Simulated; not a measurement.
**AlN with one O guest: a guest moving over a lattice plane**

How does the energy of AlN with one O guest (13 atoms in the cell, cell charge −2) change over two coordinates at once? A grid of runs gives the map.

Computed with an electronic-structure code (DFT LDA, scalar-relativistic, plane waves, PAW, unless a step's input says otherwise).

34 further runs of the same task are left out: 34 set aside as unsound or not needed.

## Step 1: The starting structure

It takes space group P6_3mc (No. 186, hexagonal). Conventional cell: a = 3.089 Å, b = 3.089 Å, c = 4.943 Å, α = 90.00°, β = 90.00°, γ = 120.00°. Al (site symmetry 3m) has 4 N at 1.88 to 1.89 Å as nearest neighbours. N (site symmetry 3m) is surrounded by 4 Al at 1.88 to 1.89 Å.

As a file:

```
CELL_PARAMETERS angstrom
3.08866 0.00000 0.00000
-1.54433 2.67486 0.00000
0.00000 0.00000 4.94303
ATOMIC_POSITIONS crystal
Al 0.33333 0.66667 0.00151
Al 0.66667 0.33333 0.50151
N 0.33333 0.66667 0.38349
N 0.66667 0.33333 0.88349
```

This cell was relaxed beforehand with the same method: volume 10.21 Å³/atom, gap on the mesh 4.42 eV.

## Step 2: O set at the widest place of the plane, host rigid

input.yaml reads:

```yaml
crystal:
  lattice:
    - [-4.6329859423, -2.6748556809, 0.0]
    - [-4.6329859423, 2.6748556809, 0.0]
    - [-3.0886572949, 0.0, -4.9430255845]
  atoms:
    - { symbol: Al, position: [0.3338353479, 0.0005020146, 0.9984939562] }
    - { symbol: Al, position: [0.0005020146, 0.6671686813, 0.9984939562] }
    - { symbol: Al, position: [0.6671686813, 0.3338353479, 0.9984939562] }
    - { symbol: Al, position: [0.5005020146, 0.8338353479, 0.4984939562] }
    - { symbol: Al, position: [0.1671686813, 0.5005020146, 0.4984939562] }
    - { symbol: Al, position: [0.8338353479, 0.1671686813, 0.4984939562] }
    - { symbol: "N", position: [0.4611646521, 0.1278313187, 0.6165060438] }
    - { symbol: "N", position: [0.1278313187, 0.7944979854, 0.6165060438] }
    - { symbol: "N", position: [0.7944979854, 0.4611646521, 0.6165060438] }
    - { symbol: "N", position: [0.6278313187, 0.9611646521, 0.1165060438] }
    - { symbol: "N", position: [0.2944979854, 0.6278313187, 0.1165060438] }
    - { symbol: "N", position: [0.9611646521, 0.2944979854, 0.1165060438] }
    - { symbol: O, position: [0.389333091, 0.3893909035, 0.8318272895] }
total_charge: -2
basis:
  ecutwfc: 420
kpoints:
  mp_grid: { grid: [6, 6, 4] }
hamiltonian:
  xc: lda
  pseudopotentials: { kind: paw, paw: { folder: soft_1 } }
scf:
  occupations: { method: gaussian, width: 0.05 }
output:
  forces: true
  stress: true
  eigenvalues: true
  write_density: true
  write_potential: true
  elf: true
  volumetric_format: npy
```

Run with:

```console
dft run input.yaml --threads 4 --pin off --max-ram 8192MiB --backend cpu --events-out ev --progress --plain --runs-dir out
```

Output, shortened:

```text
[...]
SCF converged after 9 iterations
Free energy (F): -5867.767751 eV
[...]
E sigma→0 (E₀):  -5867.767751 eV
Fermi energy:    11.292657 eV
[...]
--- Forces (eV/Å), atoms counted from 1 ---
  atom   1  Al    -2.49582300     1.43034232     1.05609813
  atom   2  Al     0.00989212    -2.87659345     1.05622196
  atom   3  Al     2.48650268     1.44653160     1.05570333
  atom   4  Al     0.76331632    -0.62445666    -0.42690794
  atom   5  Al    -0.92341512    -0.34917752    -0.42789519
  atom   6  Al     0.15981264     0.97344347    -0.42671604
  atom   7  N      4.21955821    -2.27308063     2.57473924
  atom   8  N     -0.14246337     4.79064978     2.57490484
[...]
--- Stress (GPa, compression-positive) ---
        0.787837      -0.005543       0.000019
       -0.005543       0.793725      -0.000282
        0.000019      -0.000282       4.285685
  P = ⅓ Tr σ = 1.9557 GPa (19.557 kbar)
--- Band table (eV; the first three rows and the last of 76) ---
[...]
```

Run time: 11 s. Hardware: 4 threads of Intel Xeon Platinum 8259CL at 2.50GHz (Skylake/Cascade Lake), shared host; peak memory 0.65 GiB.

Axes a, b and c in the maps are those of this run's conventional cell (a, b, c = 5.350, 5.350, 14.829 Å).

Density in a lattice plane of the grid's cell (edges 5.35 and 14.83 Å, at 0.000 of the third edge), which holds Al and N and O.

Ten even steps from ' ' (0.05 e/Å³) to '@' (7.88 e/Å³):
```
                
    ::--        
    ::--        
                
          ....  
          ==--  
::              
@@..          ..
    --==        
    ....        
                
          --::  
          --::  
                
    ....        
    --==        
                
                
          ==::  
          ....  
```
Columns run along the first of these edges and rows up along the second, over one cell in 8 and 20 even steps from the bottom left corner. Atoms in the plane (fractional): Al at (0.33, 1.00), Al at (0.33, 0.33), Al at (0.33, 0.67), Al at (0.67, 0.17), Al at (0.67, 0.50), Al at (0.67, 0.83), N at (0.33, 0.87), N at (0.33, 0.21), N at (0.33, 0.54), N at (0.67, 0.04), N at (0.67, 0.37), N at (0.67, 0.71), O at (1.00, 0.61).

ELF in the same plane.

Ten even steps from ' ' (0.01) to '@' (0.88):
```
  ..**++......  
  ==%%%%##......
  ++%%**@@    ::
  ::====::......
    ....##@@@@--
        @@--%%::
%%##    ++%%====
==##==@@--    %%
##..%%==@@....::
  ==@@%%@@..  ..
    ..::::****..
  ......%%##%%==
  ..    @@**%%++
  ....  ..==++::
  --@@@@==  ..  
  ++##--@@    ..
  --####**    ..
    ..  --@@%%::
  ......@@==##==
  ..    %%@@@@++
```
Columns run along the first of these edges and rows up along the second, over one cell in 8 and 20 even steps from the bottom left corner. Atoms in the plane (fractional): Al at (0.33, 1.00), Al at (0.33, 0.33), Al at (0.33, 0.67), Al at (0.67, 0.17), Al at (0.67, 0.50), Al at (0.67, 0.83), N at (0.33, 0.87), N at (0.33, 0.21), N at (0.33, 0.54), N at (0.67, 0.04), N at (0.67, 0.37), N at (0.67, 0.71), O at (1.00, 0.61).

Both are smooth fields of the valence electrons: close to the nuclei they are not physical.

Outside the cores ELF peaks at 0.89 on the N–Al line, 0.8 Å from N; 0.89 on the Al–N line, 0.9 Å from Al; 0.86 beside O, off the lines to its neighbours, 0.6 Å from O.

## Step 3: The grid

Atoms count from 1 in the order of the input.

A guest moved over a lattice plane through the rigid host; the plane is (1 0 0) of the conventional cell, half-way across the widest gap between atomic layers, origin above Al4.

The axes are (1) place of O13 along a1: 10 values from 0.0 to 0.9, periodic; (2) place of O13 along a2: 10 values from 0.0 to 0.9, periodic.

Nothing else is relaxed (host rigid, guest held in the plane). Points are written as (first, second).

The two vectors of the plane (Å): (1.544, -2.675, 0.000); (0.000, 0.000, -4.943).

Below, 8 of the grid's runs; all are launched alike.

## Step 4: The run at (8/10, 2/10) of the map's two axes

Changes to input.yaml since step 2:

```diff
@@ -18,3 +18,3 @@
     - { symbol: "N", position: [0.9611646521, 0.2944979854, 0.1165060438] }
-    - { symbol: O, position: [0.389333091, 0.3893909035, 0.8318272895] }
+    - { symbol: O, position: [0.5337775354, 0.2338353479, 0.6984939562] }
 total_charge: -2
```

Run with:

```console
dft run input.yaml --threads 4 --pin off --max-ram 8192MiB --backend cpu --events-out ev --progress --plain --runs-dir out
```

Output, shortened:

```text
Warning: <dir> the record states the generating functional pbe (its physics header spells it `PBE`), which answers neither for hamiltonian.xc's functional nor for the lda family's — results may be inconsistent (PPs are generated against a specific XC)
[...]
Warning: RAYON_NUM_THREADS=4 ignored (pool sized by the plan → 4); use --threads N
[...]
Pseudopotentials: kind: paw
Pseudopotential: Al, paw, valence charge 3, recommended cutoff 420 eV (normal), <dir>
Pseudopotential: N, paw, valence charge 5, recommended cutoff 420 eV (normal), <dir>
[...]
  atom   2  Al     0.21633190     0.50883141     0.26581048
  atom   3  Al    -0.63951202    -0.10457325     0.33158160
  atom   4  Al    -0.01422983    -0.73754002     0.38283787
  atom   5  Al     0.90777258     1.52755162     0.94411455
  atom   6  Al    -5.94621455    -8.56128730     8.93326488
  atom   7  N     20.77131330     0.12033605     7.14939786
  atom   8  N     -0.25046762     0.13270816    -0.42083517
[...]
--- Stress (GPa, compression-positive) ---
       34.231269       7.417125       2.210619
        7.417126       2.935978      -7.360832
        2.210618      -7.360833      23.081581
  P = ⅓ Tr σ = 20.0829 GPa (200.829 kbar)
--- Band table (eV; the first three rows and the last of 76) ---
[...]
```

Wall time 12 s (4 threads of Intel Xeon Platinum 8259CL at 2.50GHz (Skylake/Cascade Lake), shared host); peak memory 0.64 GiB.

Density in a lattice plane of the grid's cell (edges 5.35 and 5.35 Å, at 0.117 of the third edge), which holds N.

Ten even steps from '0' (0.08 e/Å³) to '9' (3.57 e/Å³):
```
000000000001369997410000
000000000001136898521000
000001100000012455421000
000112211000000122211000
001134542100000001110000
001247886310000000000000
001247999621000000000000
000125899842000000000000
000012578752100000000000
000001234432100000001111
100000011221100000012222
310000000000000000123565
741000000000000000124799
973100000000000000014799
984200000000000000012479
764210000000000000001236
333210000001111100000012
111110000011233321000000
000000000012467742100000
000000000012489985200000
```
Columns run along the first of these edges and rows up along the second, over one cell in 24 and 20 even steps from the bottom left corner. Atoms in the plane (fractional): N at (0.63, 0.96), N at (0.29, 0.63), N at (0.96, 0.29).

ELF in the same plane.

Values, 12 rows by 12 columns:
```
0.07 0.17 0.28 0.19 0.06 0.48 0.83 0.60 0.28 0.77 0.59 0.14
0.17 0.45 0.68 0.78 0.55 0.19 0.48 0.73 0.77 0.85 0.76 0.26
0.24 0.68 0.78 0.81 0.85 0.53 0.15 0.27 0.53 0.73 0.72 0.25
0.12 0.76 0.81 0.27 0.55 0.76 0.31 0.07 0.09 0.20 0.21 0.06
0.06 0.47 0.83 0.59 0.28 0.78 0.58 0.12 0.07 0.16 0.27 0.18
0.56 0.21 0.49 0.74 0.77 0.85 0.75 0.24 0.15 0.43 0.68 0.77
0.85 0.56 0.17 0.30 0.56 0.74 0.71 0.24 0.22 0.67 0.79 0.81
0.54 0.76 0.35 0.08 0.10 0.22 0.22 0.06 0.11 0.75 0.82 0.28
0.28 0.78 0.60 0.14 0.07 0.18 0.30 0.19 0.06 0.45 0.83 0.61
0.77 0.85 0.76 0.27 0.16 0.47 0.70 0.78 0.55 0.20 0.47 0.74
0.54 0.73 0.72 0.26 0.25 0.70 0.79 0.80 0.83 0.54 0.17 0.28
0.10 0.20 0.22 0.06 0.14 0.79 0.82 0.28 0.52 0.74 0.33 0.08
```
Columns run along the first of these edges and rows up along the second, over one cell in 12 and 12 even steps from the bottom left corner. Atoms in the plane (fractional): N at (0.63, 0.96), N at (0.29, 0.63), N at (0.96, 0.29).

Both are smooth fields of the valence electrons: close to the nuclei they are not physical.

The highest ELF values outside the cores: 0.91 on the N–Al line, 0.7 Å from N; 0.89 beside O, off the lines to its neighbours, 0.6 Å from O; 0.88 beside N, off the lines to its neighbours, 0.7 Å from N.

## Step 5: Grid point (2/10, 6/10) of the map's two axes

Changes to input.yaml since step 4:

```diff
@@ -18,3 +18,3 @@
     - { symbol: "N", position: [0.9611646521, 0.2944979854, 0.1165060438] }
-    - { symbol: O, position: [0.5337775354, 0.2338353479, 0.6984939562] }
+    - { symbol: O, position: [0.2004442021, 0.5005020146, 1.0984939562] }
 total_charge: -2
```

Run with:

```console
dft run input.yaml --threads 4 --pin off --max-ram 8192MiB --backend cpu --events-out ev --progress --plain --runs-dir out
```

Output:

```text
[... 43 lines left out ...]
SCF 1 converged in 11 iterations: F = -5848.876570 eV  dr2 = 1.50e-8
SCF converged after 11 iterations
Free energy (F): -5848.876570 eV
Harris-Foulkes:  -5848.876570 eV  (|F-HF|=1.16e-8)
Internal energy: -5848.871387 eV  (E = F + TS)
E sigma→0 (E₀):  -5848.873978 eV
Entropy (-TS):   -0.005183 eV (-0.399 meV/atom)
Fermi energy:    13.193518 eV
--- Per-component energies (eV) ---
  E_band       = 100.196528
  E_kinetic    = 1188.356757
  E_local      = -1914.628035  (includes V_loc(G=0)·N_el)
  E_nonlocal   = 359.728173
  E_hartree    = 723.711858
  E_xc         = -686.428922
  E_vxc        = -765.961988  (∫ρ·V_xc dr)
  E_paw        = -3554.896007  (= ΣΔE_a)
  E_vpaw       = -214.729552  (= ΣTr[D̂ρ^β])
  E_aug_tail   = 0.005906  (compensation charges beyond the density's cutoff)
  E_ewald      = -1965.632601
  E_core_change = 0.911485  (= ΣΔE_core)
  E_smearing   = -0.005183  (= −TS)
  E_closure    = 0.000000  (closes the sum)
  E_deformation_potential = -36.742497  (in the stress; not in F)
  Σ components = -5848.876570   (vs F -5848.876570, Δ=0.00e0)
--- Forces (eV/Å), atoms counted from 1 ---
  atom   1  Al     0.70732886     0.53137494     0.42566411
  atom   2  Al    26.71587974    51.20873146    26.34934649
  atom   3  Al    -1.24960973    -2.31555404     0.31887609
  atom   4  Al    -0.26575894     0.21958741     0.28865359
  atom   5  Al    -0.86201453     0.16885162    -1.28530336
  atom   6  Al     0.33406258    -0.33913225     0.72445130
  atom   7  N     -0.34947480    -0.09516064    -0.48167645
  atom   8  N      0.07904371    -0.09388260    -0.10403504
  atom   9  N      0.26752745    -0.18888803    -0.42394406
  atom  10  N      0.35435090    -0.05726229    -0.29901799
  atom  11  N    -31.63850854     0.49610647    -4.29924921
  atom  12  N      4.42689807     0.71903140    -0.03434488
  atom  13  O      1.48046056   -50.25371017   -21.17936373
  max |Σ_I F_I| component: 1.85e-4 eV/Å
--- Stress (GPa, compression-positive) ---
       64.327643      32.848848      22.709049
       32.848847      57.334828      33.929203
       22.709048      33.929206      20.120805
  P = ⅓ Tr σ = 47.2611 GPa (472.611 kbar)
--- Band table (eV; the first three rows and the last of 76) ---
  k-point 0: bands = ["-19.7042", "-7.2907", "-5.8006", "-5.0446", "-4.9224", "-4.8088", "-3.8475", "-2.4109", "-1.8694", "-0.0851", "2.1764", "2.8465", "3.0077", "3.3335", "3.6194", "3.8130", "4.2023", "5.1832", "6.1337", "6.5734", "6.6029", "6.8734", "7.0820", "7.2851", "7.5131", "8.4411", "9.0698", "12.1785", "13.5250", "13.9596", "14.5150", "14.9376", "15.3918", "15.5174", "15.6473", "15.8214", "17.2301", "17.9864", "18.1875", "18.7147", "19.0689"]
  k-point 1: bands = ["-19.7035", "-7.1132", "-6.0093", "-5.2406", "-4.9178", "-4.8156", "-3.8951", "-2.2355", "-1.7579", "-0.1389", "2.5743", "2.8762", "3.2791", "3.4910", "3.6799", "3.9171", "4.3560", "5.1542", "5.7847", "5.9368", "6.5554", "6.7148", "6.9689", "7.0652", "7.3415", "8.2109", "9.0228", "12.8605", "13.0419", "14.0017", "14.7177", "14.8940", "15.2829", "15.6846", "15.9819", "16.7935", "17.2695", "17.6985", "18.3088", "18.7170", "18.8947"]
  k-point 2: bands = ["-19.7028", "-6.7452", "-6.4405", "-5.3827", "-4.9338", "-4.8170", "-3.8991", "-2.1278", "-1.6179", "-0.2082", "2.8267", "3.2673", "3.3717", "3.5058", "3.9441", "4.3546", "4.6010", "5.0192", "5.3599", "5.5313", "5.8914", "6.2554", "6.9846", "7.0390", "7.1482", "8.0844", "8.9975", "12.6977", "13.7094", "13.9496", "14.6609", "14.8680", "15.5909", "16.3351", "16.5317", "16.5839", "17.2168", "17.6166", "18.0532", "18.2634", "18.9108"]
  k-point 75: bands = ["-19.7006", "-6.9523", "-6.0979", "-5.2912", "-5.1042", "-4.9800", "-3.3371", "-2.4155", "-1.7687", "-0.8126", "2.0221", "2.9051", "3.4807", "4.0081", "4.2250", "4.4586", "4.8776", "5.6832", "5.9523", "6.0413", "6.1085", "6.5835", "6.7154", "6.9485", "7.2700", "8.1119", "8.7812", "12.6353", "13.1968", "13.5538", "14.3477", "14.6477", "15.4020", "15.7002", "16.2912", "16.5277", "16.6847", "17.4240", "17.7056", "18.6225", "18.9501"]
```

Wall time 13 s (4 threads of Intel Xeon Platinum 8259CL at 2.50GHz (Skylake/Cascade Lake), shared host); peak memory 0.61 GiB.

Density in a lattice plane of the grid's cell (edges 5.35 and 5.35 Å, at 0.098 of the third edge), which holds N and O.

Values in e/Å³, 12 rows by 12 columns:
```
0.11 0.17 0.25 0.19 0.11 0.26 0.79 2.52 3.51 2.05 0.50 0.16
0.16 0.28 0.56 0.62 0.33 0.19 0.29 0.65 1.45 1.40 0.64 0.24
0.21 0.41 1.25 2.22 1.13 0.34 0.15 0.18 0.32 0.49 0.42 0.22
0.27 0.97 1.83 3.60 3.42 1.02 0.23 0.10 0.11 0.18 0.21 0.12
0.36 2.97 5.37 4.42 3.70 2.21 0.52 0.15 0.10 0.16 0.25 0.20
0.45 2.19 8.41 6.71 2.29 1.39 0.67 0.26 0.17 0.28 0.53 0.63
1.23 0.67 2.43 4.74 1.76 0.53 0.39 0.24 0.23 0.47 1.22 2.12
3.70 1.08 0.39 0.71 0.72 0.31 0.18 0.12 0.15 0.49 1.59 3.41
3.43 2.09 0.50 0.19 0.20 0.21 0.25 0.20 0.13 0.28 0.82 2.58
1.44 1.39 0.64 0.24 0.17 0.28 0.53 0.63 0.38 0.21 0.30 0.68
0.33 0.49 0.43 0.23 0.21 0.46 1.24 2.09 1.22 0.40 0.17 0.19
0.12 0.19 0.21 0.12 0.14 0.47 1.59 3.49 3.44 1.06 0.25 0.11
```
Columns run along the first of these edges and rows up along the second, over one cell in 12 and 12 even steps from the bottom left corner. Atoms in the plane (fractional): N at (0.63, 0.96), N at (0.29, 0.63), N at (0.96, 0.29), O at (0.20, 0.50).

ELF in the same plane.

Ten even steps from '0' (0.01) to '9' (0.88):
```
111221000169985126886311
123444310037998657997521
124688863113688889998631
114799997421346789999731
013689998742112457888520
023467667874111123444200
157666213787410001121000
179878621699731001122100
169855875799862111346641
238853577689974213568986
624786677447874224678999
962378999522442125788889
786225899621100004899744
278621355311100002799840
369862011111332100489974
789985200123577631257998
899997311246899985224678
678986312478899998522245
345654101589987799742112
112211000489973158874111
```
Columns run along the first of these edges and rows up along the second, over one cell in 24 and 20 even steps from the bottom left corner. Atoms in the plane (fractional): N at (0.63, 0.96), N at (0.29, 0.63), N at (0.96, 0.29), O at (0.20, 0.50).

Both are smooth fields of the valence electrons: close to the nuclei they are not physical.

Outside the cores ELF peaks at 0.91 on the N–Al line, 0.8 Å from N; 0.90 beside O, off the lines to its neighbours, 0.7 Å from O; 0.83 on the O–N line, 0.5 Å from O.

## Step 6: The run at (6/10, 4/10) of the map's two axes

Changes to input.yaml since step 5:

```diff
@@ -18,3 +18,3 @@
     - { symbol: "N", position: [0.9611646521, 0.2944979854, 0.1165060438] }
-    - { symbol: O, position: [0.2004442021, 0.5005020146, 1.0984939562] }
+    - { symbol: O, position: [0.4004442021, 0.3005020146, 0.8984939562] }
 total_charge: -2
```

Run with:

```console
dft run input.yaml --threads 4 --pin off --max-ram 8192MiB --backend cpu --events-out ev --progress --plain --runs-dir out
```

Output, shortened:

```text
Warning: <dir> the record states the generating functional pbe (its physics header spells it `PBE`), which answers neither for hamiltonian.xc's functional nor for the lda family's — results may be inconsistent (PPs are generated against a specific XC)
[...]
Warning: RAYON_NUM_THREADS=4 ignored (pool sized by the plan → 4); use --threads N
[...]
[... 3 set-up lines as earlier in the session ...]
[...]
  atom   2  Al     0.20462466    -2.42453176     0.00644092
  atom   3  Al     2.49375372     0.95739692     0.31435840
  atom   4  Al     0.03917970    -0.58575564     0.79995021
  atom   5  Al    -0.30387239    -0.33335608     0.02211442
  atom   6  Al     0.25397329     0.98420163    -0.16180572
  atom   7  N      4.02467783    -1.54934980     3.19635524
  atom   8  N     -0.19057530     1.77330193     0.90385073
[...]
--- Stress (GPa, compression-positive) ---
        6.566872      -1.732611      -1.460048
       -1.732612       4.207338       5.963251
       -1.460048       5.963252       8.235554
  P = ⅓ Tr σ = 6.3366 GPa (63.366 kbar)
--- Band table (eV; the first three rows and the last of 76) ---
[...]
```

It took 12 s on 4 threads of Intel Xeon Platinum 8259CL at 2.50GHz (Skylake/Cascade Lake), shared host; peak memory 0.65 GiB.

## Step 7: Grid point (2/10, 9/10) of the map's two axes

Changes to input.yaml since step 6:

```diff
@@ -18,3 +18,3 @@
     - { symbol: "N", position: [0.9611646521, 0.2944979854, 0.1165060438] }
-    - { symbol: O, position: [0.4004442021, 0.3005020146, 0.8984939562] }
+    - { symbol: O, position: [0.1004442021, 0.4005020146, 1.3984939562] }
 total_charge: -2
```

Run with:

```console
dft run input.yaml --threads 4 --pin off --max-ram 8192MiB --backend cpu --events-out ev --progress --plain --runs-dir out
```

Output, shortened:

```text
Warning: <dir> the record states the generating functional pbe (its physics header spells it `PBE`), which answers neither for hamiltonian.xc's functional nor for the lda family's — results may be inconsistent (PPs are generated against a specific XC)
[...]
Warning: RAYON_NUM_THREADS=4 ignored (pool sized by the plan → 4); use --threads N
[...]
[... 3 set-up lines as earlier in the session ...]
[...]
  atom   2  Al    -0.48742584    -1.07088911    -0.31081429
  atom   3  Al     0.18198281     1.25552976     0.82143101
  atom   4  Al     0.02052007    -0.04286771    -0.93434303
  atom   5  Al   -53.81202108     3.87314810   -23.64368453
  atom   6  Al    -0.54397511    -0.06364682     0.53457954
  atom   7  N     -1.77093667    -1.33329657    -0.77095131
  atom   8  N      0.19296997     0.39084742    -0.14781510
[...]
--- Stress (GPa, compression-positive) ---
       77.048011       0.617390      22.550567
        0.617392      -1.503441     -14.217903
       22.550554     -14.217900      38.984879
  P = ⅓ Tr σ = 38.1765 GPa (381.765 kbar)
--- Band table (eV; the first three rows and the last of 76) ---
[...]
```

Wall time 12 s (4 threads of Intel Xeon Platinum 8259CL at 2.50GHz (Skylake/Cascade Lake), shared host); peak memory 0.65 GiB.

## Step 8: The run at (6/10, 3/10) of the map's two axes

Changes to input.yaml since step 7:

```diff
@@ -18,3 +18,3 @@
     - { symbol: "N", position: [0.9611646521, 0.2944979854, 0.1165060438] }
-    - { symbol: O, position: [0.1004442021, 0.4005020146, 1.3984939562] }
+    - { symbol: O, position: [0.4337775354, 0.3338353479, 0.7984939562] }
 total_charge: -2
@@ -33,5 +33 @@
   eigenvalues: true
-  write_density: true
-  write_potential: true
-  elf: true
-  volumetric_format: npy
```

Run with:

```console
dft run input.yaml --threads 4 --pin off --max-ram 8192MiB --backend cpu --events-out ev --progress --plain --runs-dir out
```

Output, shortened:

```text
[...]
SCF converged after 8 iterations
Free energy (F): -5866.262943 eV
[...]
E sigma→0 (E₀):  -5866.262943 eV
Fermi energy:    11.745950 eV
[...]
--- Forces (eV/Å), atoms counted from 1 ---
  atom   1  Al    -1.86614537     0.77004276     1.13228655
  atom   2  Al     0.09595971    -1.82499874     0.81056344
  atom   3  Al     2.42474631     1.02650466     1.19210345
  atom   4  Al     0.41933738    -0.59759206    -0.05894138
  atom   5  Al    -0.57458187    -0.64005007    -0.68563842
  atom   6  Al     0.21068403     1.45667649    -1.28913433
  atom   7  N      8.54488263    -3.52692603     5.59505370
  atom   8  N     -0.11080284     3.18502973     1.25239894
[...]
--- Stress (GPa, compression-positive) ---
       12.483648      -4.798836       3.607725
       -4.798836      -3.080025      -0.487840
        3.607725      -0.487839       4.413080
  P = ⅓ Tr σ = 4.6056 GPa (46.056 kbar)
--- Band table (eV; the first three rows and the last of 76) ---
[...]
```

Run time: 8.4 s. Hardware: 4 threads of Intel Xeon Platinum 8259CL at 2.50GHz (Skylake/Cascade Lake), shared host; peak memory 0.63 GiB.

[end of part 1 of 3]
